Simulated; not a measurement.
Something may be wrong with this calculation of TaTi3.

Contents of input.yaml:

```yaml
crystal:
  lattice:
    - [0.0, 3.266528, 3.266528]
    - [3.266528, 0.0, 3.266528]
    - [3.266528, 3.266528, 0.0]
  atoms:
    - { symbol: Ta, position: [0.0, 0.0, 0.0] }
    - { symbol: Ti, position: [0.5, 0.5, 0.5] }
    - { symbol: Ti, position: [0.75, 0.75, 0.75] }
    - { symbol: Ti, position: [0.25, 0.25, 0.25] }
hamiltonian:
  xc: pbesol
  pseudopotentials: { kind: paw }
kpoints:
  mp_grid: { grid: [7, 7, 7] }
  band_path:
    path:
      - [[0.0, 0.0, 0.0], [0.5, 0.0, 0.5], [0.5, 0.25, 0.75], [0.375, 0.375, 0.75], [0.0, 0.0, 0.0], [0.5, 0.5, 0.5], [0.625, 0.25, 0.625], [0.5, 0.25, 0.75], [0.5, 0.5, 0.5], [0.375, 0.375, 0.75]]
      - [[0.625, 0.25, 0.625], [0.5, 0.0, 0.5]]
    npoints: 14
scf:
  occupations: { method: fermi_dirac, width: 0.05 }
  n_extra_bands: 10
  max_iter: 60
output:
  forces: true
  stress: true
  eigenvalues: true
  fatbands: false
accuracy: 2.5
```

Potentials or basis: built-in PAW.

Launch:

```console
$ dft run input.yaml --threads 2 --pin off --max-ram 5632MiB --backend cpu --events-out ev --progress --plain --runs-dir out
```

Output:

```text
Error: YAML parse error: error: line 30 column 1: unknown variant `2.5`, expected one of low, medium, high
  --> <input>:30:1
   |
28 |   eigenvalues: true
29 |   fatbands: false
30 | accuracy: 2.5
   | ^ unknown variant `2.5`, expected one of low, medium, high
```

Problem. What happened, and what is wrong with the input?

Solution. The program refused the input. The input holds a flaw that was put in on purpose: a value of the wrong type (accuracy = 2.5).

A sound run on the same cell differs in these lines of the main input:
```diff
@@ -24 +23,0 @@
-  max_iter: 60
@@ -29,2 +28 @@
-  fatbands: false
-accuracy: 2.5
+  fatbands: true
```
